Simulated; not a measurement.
# TiSb: substituted relatives

The structure type of TiSb is kept and its elements are changed: Sb → P; Ti → Si. Wanted are volume, gap and formation energy of each.

Program: an electronic-structure code. Level of theory: DFT PBEsol, scalar-relativistic, plane waves, PAW. These are calculated values, not measurements.

1 further run of the same task is left out (set aside as unsound or not needed). Runs told in other sessions of the task aren't counted.

## 1. The starting structure

The structure is hexagonal, space group P6_3/mmc (No. 194). The conventional cell has a = 3.987 Å, b = 3.987 Å, c = 6.191 Å, α = 90.00°, β = 90.00°, γ = 120.00°. Ti (site symmetry -3m) is surrounded by 6 Sb at 2.77 Å and 2 Ti at 3.10 Å. Sb (site symmetry -6m2) has 6 Ti at 2.77 Å in its first shell of neighbours.

As a file:

```xyz
4
Lattice="3.9865 0.0000 0.0000 -1.9933 3.4524 0.0000 0.0000 0.0000 6.1913" Properties=species:S:1:pos:R:3 pbc="T T T"
Ti    0.0000    0.0000    0.0000
Ti    0.0000    0.0000    3.0957
Sb    0.0000    2.3016    1.5478
Sb    1.9933    1.1508    4.6435
```

This cell was relaxed beforehand with the same method: volume 21.30 Å³/atom, gap on the mesh none (metal).

## 2. The substitution Sb → P

TiP starts from the relaxed positions of TiSb, with all lengths scaled by 0.926, a guess from tabulated radii.

## 3. A first look at the start (TiP)

The input, input.yaml:

```yaml
crystal:
  lattice:
    - [3.6913125207, 0.0, 0.0]
    - [-1.8456562604, 3.1967704162, 0.0]
    - [0.0, 0.0, 5.732829474]
  atoms:
    - { symbol: Ti, position: [0.0, 0.0, 0.0] }
    - { symbol: Ti, position: [0.0, 0.0, 0.5] }
    - { symbol: P, position: [0.3333333333, 0.6666666667, 0.25] }
    - { symbol: P, position: [0.6666666667, 0.3333333333, 0.75] }
basis:
  ecutwfc: 420
kpoints:
  mp_grid: { grid: [6, 6, 4] }
hamiltonian:
  xc: pbesol
scf:
  occupations: { method: gaussian, width: 0.1 }
output:
  forces: true
  stress: true
  eigenvalues: true
```

Run with:

```console
dft run input.yaml --threads 1 --pin off --max-ram 2560MiB --backend cpu --events-out ev --progress --plain --runs-dir out
```

The program printed, cut to the lines that bear on the results:

```text
[...]
SCF converged after 7 iterations
Free energy (F): -6432.406902 eV
[...]
E sigma→0 (E₀):  -6432.397119 eV
Entropy (-TS):   -0.019566 eV (-4.892 meV/atom)
Fermi energy:    11.116557 eV
[...]
--- Forces (eV/Å), atoms counted from 1 ---
  atom   1  Ti     0.00000000     0.00000000     0.00000000
  atom   2  Ti     0.00000000     0.00000000     0.00000000
  atom   3  P      0.00000000     0.00000000    -0.00000000
  atom   4  P     -0.00000000    -0.00000000     0.00000000
[...]
--- Stress (GPa, compression-positive) ---
      -13.428541       0.000000      -0.000000
        0.000000     -13.428541       0.000000
       -0.000000       0.000000      -3.508511
  P = ⅓ Tr σ = -10.1219 GPa (-101.219 kbar)
--- Band table (eV; the first three rows and the last of 21) ---
  k-point 0: bands = ["-45.9452", "-45.8959", "-22.3764", "-22.3580", "-22.3580", "-22.3094", "-22.3094", "-21.9499", "-1.0376", "1.4047", "5.3740", "7.9594", "7.9594", "9.7025", "10.7305", "10.7305", "11.0224", "11.0224", "11.4834", "11.4834", "11.9267"]
[...]
```

Run time: 2.1 s. Hardware: 1 thread of Arm Neoverse V1, shared host; peak memory 0.32 GiB.

From the probe: pressure -10.1 GPa, largest force 0.00 eV/Å, gap on this mesh none (metal). Stress or forces are large, so a loose relaxation on a coarse mesh comes first.

## 4. Coarse relaxation (TiP)

input.yaml: that of step 3 with these lines changed.

```diff
@@ -22 +22,6 @@
   eigenvalues: true
+relax:
+  adjacent_minimum: "off"
+  f_tol: 0.05
+  max_steps: 60
+  cell: { stress_tol: 0.5 }
```

Run with:

```console
dft run input.yaml --threads 1 --pin off --max-ram 2560MiB --backend cpu --events-out ev --progress --plain --runs-dir out
```

The program printed:

```text
Warning: RAYON_NUM_THREADS=1 ignored (pool sized by the plan → 1); use --threads N
Engine: dft, aarch64-unknown-linux-gnu
Pseudopotentials: kind: paw
Pseudopotential: Ti, paw, valence charge 12, recommended cutoff 420 eV (normal), Ti.paw
Pseudopotential: P, paw, valence charge 5, recommended cutoff 420 eV (normal), P.paw
Functional definition: PBEsol
  exchange = pbesol_x
  correlation = pbesol_c
Crystal: 4 atoms, lattice volume = 67.649 Å³
Basis set: ecut = 420 eV, 1339 PW (Γ), exchange–correlation on 50×50×80 points (8 copies of the dense FFT grid, shifted against one another)
Bands: 21, of which v1, the nominal top of the filled ones, is band 17 counted from 1 (16 counted from 0)
Symmetry: 24 space group operations
Space group: P63/mmc (ITA 194), of the structure as read, at distance tolerance 4.1e-5 Å
k-points: 21 of 144
Non-local potential: Ti, projectors of the file, l = 0: 3, l = 1: 2, l = 2: 3, l = 3: 1
Non-local potential: P, projectors of the file, l = 0: 2, l = 1: 2, l = 2: 2
PAW form: soft (Blöchl's): semilocal exchange-correlation on the pseudo side does not see the compensation charge
PAW frozen core: Ti, regenerated for the run's functional, and the local potential with it (the file was generated under x = pbe(κ = 0.804, μ = 0.2195149727645171), c = pbe(β = 0.06672455060314922))
PAW frozen core: P, regenerated for the run's functional, and the local potential with it (the file was generated under x = pbe(κ = 0.804, μ = 0.2195149727645171), c = pbe(β = 0.06672455060314922))
PAW one-centre angular grid: Ti, 590 points (default); XC on 64 Gauss nodes
PAW one-centre angular grid: P, 110 points (default); XC on 64 Gauss nodes
Initial density: superposition of atomic densities (neutral atoms: chi_scale 0, normalization atom), corrected by the library's trained network
Initial wavefunctions: pseudopotential atomic-orbital guess
Functional: x = pbesol(κ = 0.804, μ = 0.12345679012345678), c = pbesol(β = 0.046)
SCF iter   1: F=—  HF=-6432.411943 eV  |F-HF|=—  |Δ(HF+E_count)|=         —  Δρ=4.25e-3  dr2=1.51e-2  ethr=1.77e-3  ⟨swp⟩=5.7  Hψ=2079  notcnv=0
preconditioner: auto → Kerker (q_TF=auto, 2.433 Å⁻¹)  [metal: Δε(μ)=0.083 eV  Ē_g=5.467 eV  σ=0.100 eV  W_gap=0.44  n_scr=22 (ndim 8)  ℏωp=19.2 eV  f_vac=0.000  D(μ)=3.92/eV (n_scr^D=34)]
SCF iter   2: F=—  HF=-6432.408294 eV  |F-HF|=—  |Δ(HF+E_count)|=   3.65e-3  Δρ=2.43e-3  dr2=5.00e-3  ethr=4.45e-5  ⟨swp⟩=1.4  Hψ=618  notcnv=0
SCF iter   3: F=—  HF=-6432.406921 eV  |F-HF|=—  |Δ(HF+E_count)|=   1.37e-3  Δρ=2.95e-4  dr2=6.05e-5  ethr=1.47e-5  ⟨swp⟩=2.0  Hψ=609  notcnv=0
SCF iter   4: F=—  HF=-6432.406903 eV  |F-HF|=—  |Δ(HF+E_count)|=   1.74e-5  Δρ=1.32e-4  dr2=1.22e-5  ethr=1.78e-7  ⟨swp⟩=2.9  Hψ=818  notcnv=0
SCF iter   5: F=—  HF=-6432.406902 eV  |F-HF|=—  |Δ(HF+E_count)|=   1.51e-6  Δρ=3.95e-5  dr2=1.64e-6  ethr=3.59e-8  ⟨swp⟩=2.9  Hψ=798  notcnv=0
SCF iter   6: F=—  HF=-6432.406902 eV  |F-HF|=—  |Δ(HF+E_count)|=   2.75e-8  Δρ=1.40e-5  dr2=1.39e-7  ethr=4.82e-9  ⟨swp⟩=2.0  Hψ=552  notcnv=0
SCF iter   7: F=-6432.406902 eV  HF=-6432.406902 eV  |F-HF|=1.72e-9  |Δ(HF+E_count)|=   6.96e-9  Δρ=3.18e-6  dr2=8.42e-9  ethr=2.94e-10  ⟨swp⟩=5.0  Hψ=1732  notcnv=0
SCF 1 converged in 7 iterations: F = -6432.406902 eV  dr2 = 8.42e-9
relax step   1: F+E_penalty+E_count = -6432.40690191 eV  Δ(F+E_penalty+E_count) = +0.000e0 eV  max|allowed force component| = 1.619e-16 eV/Å  Δτ_max = 0.0000 Å  P = -10.122 GPa  Ω = 67.649 Å³  (7 SCF iters, dr2 threshold 1.00e-7 eV, accepted)
Crystal: 4 atoms, lattice volume = 62.217 Å³
Basis set: ecut = 420 eV, 1225 PW (Γ), exchange–correlation on 50×50×80 points (8 copies of the dense FFT grid, shifted against one another)
Initial density: handed on by an earlier stage of this run
Initial wavefunctions: those handed on with the density
iter 1 solved again at ethr=3.07e-5 eV; its pass at ethr=3.10e-3 eV (dr2=1.04e-2 eV) is discarded
SCF iter   1: F=—  HF=-6432.742486 eV  |F-HF|=—  |Δ(HF+E_count)|=         —  Δρ=4.38e-3  dr2=1.04e-2  ethr=3.07e-5  ⟨swp⟩=2.0  Hψ=2890  notcnv=0
preconditioner: auto → Kerker (q_TF=auto, 2.467 Å⁻¹)  [metal: Δε(μ)=0.075 eV  Ē_g=5.764 eV  σ=0.100 eV  W_gap=0.40  n_scr=22 (ndim 8)  ℏωp=20.0 eV  f_vac=0.000  D(μ)=3.10/eV (n_scr^D=34)]
SCF iter   2: F=—  HF=-6432.740680 eV  |F-HF|=—  |Δ(HF+E_count)|=   1.81e-3  Δρ=2.59e-3  dr2=3.96e-3  ethr=3.05e-5  ⟨swp⟩=1.0  Hψ=442  notcnv=0
SCF iter   3: F=—  HF=-6432.739660 eV  |F-HF|=—  |Δ(HF+E_count)|=   1.02e-3  Δρ=5.14e-4  dr2=1.93e-4  ethr=1.17e-5  ⟨swp⟩=2.0  Hψ=625  notcnv=0
SCF iter   4: F=—  HF=-6432.739603 eV  |F-HF|=—  |Δ(HF+E_count)|=   5.67e-5  Δρ=1.94e-4  dr2=2.84e-5  ethr=5.69e-7  ⟨swp⟩=2.9  Hψ=762  notcnv=0
SCF iter   5: F=—  HF=-6432.739602 eV  |F-HF|=—  |Δ(HF+E_count)|=   3.64e-7  Δρ=5.79e-5  dr2=1.84e-6  ethr=8.35e-8  ⟨swp⟩=2.2  Hψ=585  notcnv=0
SCF iter   6: F=-6432.739602 eV  HF=-6432.739602 eV  |F-HF|=4.68e-8  |Δ(HF+E_count)|=   3.66e-8  Δρ=1.10e-5  dr2=9.16e-8  ethr=1.18e-9  ⟨swp⟩=5.9  Hψ=2011  notcnv=0
SCF 2 converged in 6 iterations: F = -6432.739602 eV  dr2 = 9.16e-8
relax step   2: F+E_penalty+E_count = -6432.73960244 eV  Δ(F+E_penalty+E_count) = -3.327e-1 eV  max|allowed force component| = 4.626e-17 eV/Å  Δτ_max = 0.0000 Å  P = -1.221 GPa  Ω = 62.217 Å³  energy of the carried Pulay correction = +7.871e-4 eV  (6 SCF iters, dr2 threshold 4.00e-7 eV, accepted)
Crystal: 4 atoms, lattice volume = 61.367 Å³
Basis set: ecut = 420 eV, 1159 PW (Γ), exchange–correlation on 50×50×80 points (8 copies of the dense FFT grid, shifted against one another)
iter 1 solved again at ethr=1.77e-5 eV; its pass at ethr=3.10e-3 eV (dr2=6.02e-3 eV) is discarded
SCF iter   1: F=—  HF=-6432.759406 eV  |F-HF|=—  |Δ(HF+E_count)|=         —  Δρ=3.10e-3  dr2=6.02e-3  ethr=1.77e-5  ⟨swp⟩=1.3  Hψ=2860  notcnv=0
preconditioner: auto → Resta (q_TF=auto, 2.473 Å⁻¹)  ε∞=13.0  [insulator: Δε(μ)=0.183 eV  Ē_g=5.803 eV  σ=0.100 eV  W_gap=0.66  n_scr=22 (ndim 8)  ℏωp=20.1 eV  f_vac=0.000  D(μ)=3.15/eV (n_scr^D=34)  ε∞_Penn≈13.0]
SCF iter   2: F=—  HF=-6432.757905 eV  |F-HF|=—  |Δ(HF+E_count)|=   1.50e-3  Δρ=1.71e-3  dr2=2.06e-3  ethr=1.77e-5  ⟨swp⟩=1.0  Hψ=441  notcnv=0
SCF iter   3: F=—  HF=-6432.757123 eV  |F-HF|=—  |Δ(HF+E_count)|=   7.82e-4  Δρ=2.16e-4  dr2=3.23e-5  ethr=6.05e-6  ⟨swp⟩=2.0  Hψ=629  notcnv=0
SCF iter   4: F=—  HF=-6432.757138 eV  |F-HF|=—  |Δ(HF+E_count)|=   1.49e-5  Δρ=8.86e-5  dr2=4.27e-6  ethr=9.51e-8  ⟨swp⟩=2.0  Hψ=684  notcnv=0
iter 5 did not close the SCF: its close was put off for the readings that it lacked (scf_convergence_deferred on its scf_iter line)
SCF iter   5: F=-6432.757137 eV  HF=-6432.757137 eV  |F-HF|=3.01e-8  |Δ(HF+E_count)|=   6.83e-7  Δρ=2.31e-5  dr2=2.51e-7  ethr=1.25e-8  ⟨swp⟩=2.4  Hψ=660  notcnv=0
SCF iter   6: F=-6432.757137 eV  HF=-6432.757137 eV  |F-HF|=9.22e-10  |Δ(HF+E_count)|=  5.73e-10  Δρ=3.27e-6  dr2=6.55e-9  ethr=7.39e-10  ⟨swp⟩=2.9  Hψ=1543  notcnv=0
SCF 3 converged in 6 iterations: F = -6432.757137 eV  dr2 = 6.55e-9
relax step   3: F+E_penalty+E_count = -6432.75713727 eV  Δ(F+E_penalty+E_count) = -1.753e-2 eV  max|allowed force component| = 1.226e-16 eV/Å  Δτ_max = 0.0000 Å  P = -0.002 GPa  Ω = 61.367 Å³  energy of the carried Pulay correction = +9.138e-4 eV  (6 SCF iters, dr2 threshold 4.00e-7 eV, accepted)
Basis set: ecut = 420 eV, 1159 PW (Γ), exchange–correlation on 48×48×80 points (8 copies of the dense FFT grid, shifted against one another)
Initial wavefunctions: pseudopotential atomic-orbital guess (no wavefunctions were taken with the density)
iter 1 solved again at ethr=4.94e-9 eV; its pass at ethr=3.10e-3 eV (dr2=1.68e-6 eV) is discarded
SCF iter   1: F=—  HF=-6432.756566 eV  |F-HF|=—  |Δ(HF+E_count)|=         —  Δρ=1.17e-4  dr2=7.76e-7  ethr=4.94e-9  ⟨swp⟩=4.0  Hψ=3527  notcnv=0
preconditioner: auto → Resta (q_TF=auto, 2.473 Å⁻¹)  ε∞=13.0  [insulator: Δε(μ)=0.177 eV  Ē_g=5.812 eV  σ=0.100 eV  W_gap=0.66  n_scr=22 (ndim 8)  ℏωp=20.1 eV  f_vac=0.000  D(μ)=3.15/eV (n_scr^D=34)  ε∞_Penn≈13.0]
SCF iter   2: F=—  HF=-6432.756593 eV  |F-HF|=—  |Δ(HF+E_count)|=   2.74e-5  Δρ=6.06e-5  dr2=2.20e-7  ethr=2.28e-9  ⟨swp⟩=2.7  Hψ=795  notcnv=0
SCF iter   3: F=—  HF=-6432.756594 eV  |F-HF|=—  |Δ(HF+E_count)|=   7.17e-7  Δρ=8.49e-6  dr2=1.40e-8  ethr=6.46e-10  ⟨swp⟩=2.4  Hψ=639  notcnv=0
iter 4 did not close the SCF: its close was put off for the readings that it lacked (scf_convergence_deferred on its scf_iter line)
SCF iter   4: F=-6432.756594 eV  HF=-6432.756594 eV  |F-HF|=1.44e-10  |Δ(HF+E_count)|=   8.42e-9  Δρ=1.21e-6  dr2=6.60e-10  ethr=4.11e-11  ⟨swp⟩=3.0  Hψ=817  notcnv=0
iter 5 did not close the SCF: its close was put off for the readings that it lacked (scf_convergence_deferred on its scf_iter line)
SCF iter   5: F=-6432.756594 eV  HF=-6432.756594 eV  |F-HF|=5.46e-12  |Δ(HF+E_count)|=  8.73e-11  Δρ=1.42e-7  dr2=1.57e-11  ethr=1.94e-12  ⟨swp⟩=2.0  Hψ=607  notcnv=0
SCF iter   6: F=-6432.756594 eV  HF=-6432.756594 eV  |F-HF|=9.09e-13  |Δ(HF+E_count)|=    0.00e0  Δρ=4.64e-8  dr2=1.23e-12  ethr=1.00e-12  ⟨swp⟩=1.5  Hψ=997  notcnv=0
SCF 4 converged in 6 iterations: F = -6432.756594 eV  dr2 = 1.23e-12
relax step   4: F+E_penalty+E_count = -6432.75659392 eV  Δ(F+E_penalty+E_count) = +5.434e-4 eV  max|allowed force component| = 1.295e-16 eV/Å  Δτ_max = 0.0000 Å  P = +0.005 GPa  Ω = 61.367 Å³  stress off target by 1.44e-1 GPa  SCF on the basis re-selected at this cell (its energy is not comparable with the rows above)  (6 SCF iters)
basis re-selected at this cell: Δ(F+E_penalty+E_count) = +5.434e-4 eV, ΔP = +0.007 GPa vs the last step (what re-selecting the basis moved, of the pressure what is left beyond the Pulay correction that the steps carried, after the strain that the cell walked since its last selection, with what the two solves' SCF thresholds leave and, on support functions, any second-order correction that the steps lacked; it is no measure of the basis error at this ecutwfc). The dense FFT grid was sized anew with the basis: this SCF ran on 24×24×40 points, the steps before it on 25×25×40, so part of this shift can come from that change (see relax.cell in the input reference). This SCF's stress stands 1.44e-1 GPa from its target on what of the cell is left free (relax.cell.stress_tol is 5.00e-1 GPa) and its largest allowed force component is 1.30e-16 eV/Å (relax.f_tol is 5.00e-2 eV/Å): within both
SCF converged after 6 iterations
Free energy (F): -6432.756594 eV
Harris-Foulkes:  -6432.756594 eV  (|F-HF|=9.09e-13)
Internal energy: -6432.740830 eV  (E = F + TS)
E sigma→0 (E₀):  -6432.748712 eV
Entropy (-TS):   -0.015764 eV (-3.941 meV/atom)
Fermi energy:    12.443092 eV
--- Per-component energies (eV) ---
  E_band       = -283.497891
  E_kinetic    = 692.199459
  E_local      = -1932.503456  (includes V_loc(G=0)·N_el)
  E_nonlocal   = 85.803942
  E_hartree    = 798.706039
  E_xc         = -320.032467
  E_vxc        = -370.498660  (∫ρ·V_xc dr)
  E_paw        = -3153.202460  (= ΣΔE_a)
  E_vpaw       = -355.911522  (= ΣTr[D̂ρ^β])
  E_aug_tail   = 0.000245  (compensation charges beyond the density's cutoff)
  E_ewald      = -2604.083094
  E_core_change = 0.370961  (= ΣΔE_core)
  E_smearing   = -0.015764  (= −TS)
  E_closure    = 0.000000  (closes the sum)
  Σ components = -6432.756594   (vs F -6432.756594, Δ=0.00e0)
--- Forces (eV/Å), atoms counted from 1 ---
  atom   1  Ti     0.00000000    -0.00000000     0.00000000
  atom   2  Ti     0.00000000    -0.00000000     0.00000000
  atom   3  P     -0.00000000    -0.00000000    -0.00000000
  atom   4  P      0.00000000     0.00000000     0.00000000
  max |Σ_I F_I| component: 2.52e-29 eV/Å
--- Stress (GPa, compression-positive) ---
        0.079550       0.000000       0.000000
        0.000000       0.079550       0.000000
        0.000000       0.000000      -0.144037
  P = ⅓ Tr σ = 0.0050 GPa (0.050 kbar)
--- Band table (eV; the first three rows and the last of 21) ---
  k-point 0: bands = ["-44.2831", "-44.2490", "-20.7480", "-20.6792", "-20.6792", "-20.6434", "-20.6434", "-20.4115", "-0.0944", "2.2763", "6.2153", "9.6982", "9.6982", "10.9439", "12.4010", "12.4010", "12.4049", "12.4049", "12.9147", "13.5434", "13.5434"]
  k-point 1: bands = ["-44.2782", "-44.2540", "-20.6998", "-20.6740", "-20.6740", "-20.6487", "-20.6487", "-20.4619", "0.1451", "1.7285", "7.0504", "9.9184", "9.9184", "10.3465", "11.5492", "11.5492", "12.5881", "12.5881", "13.0075", "13.6461", "13.6461"]
  k-point 2: bands = ["-44.2661", "-44.2661", "-20.6614", "-20.6614", "-20.6614", "-20.6614", "-20.5819", "-20.5819", "0.8155", "0.8155", "8.7482", "8.7482", "10.5601", "10.5601", "10.5601", "10.5601", "13.0822", "13.0822", "13.0822", "13.0822", "13.7803"]
  k-point 20: bands = ["-44.2540", "-44.2540", "-20.7459", "-20.7459", "-20.7427", "-20.7427", "-20.5565", "-20.5565", "2.6104", "2.6104", "7.6290", "7.6290", "8.6183", "8.6183", "9.4801", "9.4801", "12.7108", "12.7108", "13.9612", "13.9612", "14.8579"]
--- Relaxed structure (3 steps of the walk, 3 accepted, 1 SCFs on fresh bases) ---
  F+E_penalty+E_count = -6432.75659392 eV   max|allowed force component| = 1.295e-16 eV/Å   (the final SCF, on the basis selected at the relaxed cell)
  cell:  # Å, volume = 61.3672 Å³
    - [3.451289964543, 2.699036349260346e-11, 1.6284370783900288e-33]
    - [-1.7256449822948745, 2.988904785107037, -3.353453512266307e-35]
    - [1.0838830006407305e-33, 1.4000155424942767e-33, 5.948983470556229]
  atoms:
    - { symbol: Ti, position: [1.2639153412383608e-33, 7.562142414086656e-35, 2.4076240183618604e-34] }
    - { symbol: Ti, position: [4.368219876657171e-34, -2.3941554617900524e-34, 0.5000000000000001] }
    - { symbol: P, position: [0.33333333333333337, 0.6666666666666667, 0.25000000000000006] }
    - { symbol: P, position: [0.6666666666666667, 0.33333333333333337, 0.7500000000000001] }
```

Run time: 8.4 s. Hardware: 1 thread of Arm Neoverse V1, shared host; peak memory 0.34 GiB.

Relaxation path:

```
step  energy from step 1 (eV/cell)  largest force component (eV/Å)  pressure (GPa)  volume (Å³)
   1                        0.0000                          0.0000          -10.12        67.65
   2                       -0.3327                          0.0000           -1.22        62.22
   3                       -0.3502                          0.0000            0.00        61.37
   4                       -0.3497                          0.0000            0.01        61.37
```

Step 1 is the start. Step 4 repeats the geometry before it on a plane-wave basis chosen anew for that cell, so its energy need not be comparable with the rows above.

|  | before | after | change |
| --- | --- | --- | --- |
| a (Å) | 3.691 | 3.451 | -6.5 % |
| b (Å) | 3.691 | 3.451 | -6.5 % |
| c (Å) | 5.733 | 5.949 | +3.8 % |
| volume (Å³/atom) | 16.91 | 15.34 | -9.3 % |
| shortest distance (Å) | 2.568 | 2.486 | -3.2 % |
| space group (0.01 Å) | P6_3/mmc | P6_3/mmc | same |

The run keeps the 24 symmetry operations of the start, so it could not have lowered the symmetry.

## 5. The relaxation (TiP)

input.yaml: that of step 4 with these lines changed.

```diff
@@ -2,5 +2,5 @@
   lattice:
-    - [3.6913125207, 0.0, 0.0]
-    - [-1.8456562604, 3.1967704162, 0.0]
-    - [0.0, 0.0, 5.732829474]
+    - [3.4512899645, 0.0, 0.0]
+    - [-1.7256449823, 2.9889047851, 0.0]
+    - [0.0, 0.0, 5.9489834706]
   atoms:
@@ -13,3 +13,3 @@
 kpoints:
-  mp_grid: { grid: [6, 6, 4] }
+  mp_grid: { grid: [12, 12, 8] }
 hamiltonian:
@@ -24,4 +24,4 @@
   adjacent_minimum: "off"
-  f_tol: 0.05
+  f_tol: 0.01
   max_steps: 60
-  cell: { stress_tol: 0.5 }
+  cell: { stress_tol: 0.1 }
```

Run with:

```console
dft run input.yaml --threads 1 --pin off --max-ram 2560MiB --backend cpu --events-out ev --progress --plain --runs-dir out
```

The program printed, cut to the lines that bear on the results:

```text
Warning: RAYON_NUM_THREADS=1 ignored (pool sized by the plan → 1); use --threads N
[...]
[... 4 set-up lines as earlier in the session ...]
[...]
Crystal: 4 atoms, lattice volume = 61.367 Å³
[...]
    - [3.4439682575053925, 2.880636880925813e-11, -1.1746035260918017e-46]
    - [-1.7219841287776432, 2.982564000812494, -1.2161651553646852e-35]
    - [0.0, -2.420601165653155e-35, 5.971162789916309]
  atoms:
    - { symbol: Ti, position: [7.113975372571799e-35, -1.0068121123105564e-36, -1.348920894010171e-36] }
    - { symbol: Ti, position: [6.058673050901524e-35, -2.3492282610399128e-36, 0.4999999999999999] }
    - { symbol: P, position: [0.33333333333333326, 0.6666666666666665, 0.24999999999999994] }
    - { symbol: P, position: [0.6666666666666666, 0.33333333333333326, 0.75] }
```

It took 21 s on 1 thread of Arm Neoverse V1, shared host; peak memory 0.4 GiB.

Relaxation path:

| step | energy from step 1 (eV/cell) | largest force component (eV/Å) | pressure (GPa) | volume (Å³) |
| --- | --- | --- | --- | --- |
| 1 | 0.0000 | 0.0000 | 0.01 | 61.37 |
| 2 | -0.0004 | 0.0000 | -0.05 | 61.33 |
| 3 | -0.0004 | 0.0000 | -0.05 | 61.33 |

Step 1 is the start. Step 3 repeats the geometry before it on a plane-wave basis chosen anew for that cell, so its energy need not be comparable with the rows above.

|  | before | after | change |
| --- | --- | --- | --- |
| a (Å) | 3.451 | 3.444 | -0.2 % |
| b (Å) | 3.451 | 3.444 | -0.2 % |
| c (Å) | 5.949 | 5.971 | +0.4 % |
| volume (Å³/atom) | 15.34 | 15.33 | -0.1 % |
| shortest distance (Å) | 2.486 | 2.486 | 0.0 % |
| space group (0.01 Å) | P6_3/mmc | P6_3/mmc | same |

Forces and stress were held to the start's 24 operations: a distortion of lower symmetry was not tested.

## 6. Swap Ti → Si

SiSb starts from the relaxed positions of TiSb, with all lengths scaled by 0.886, a guess from tabulated radii.

[end of part 1 of 3]
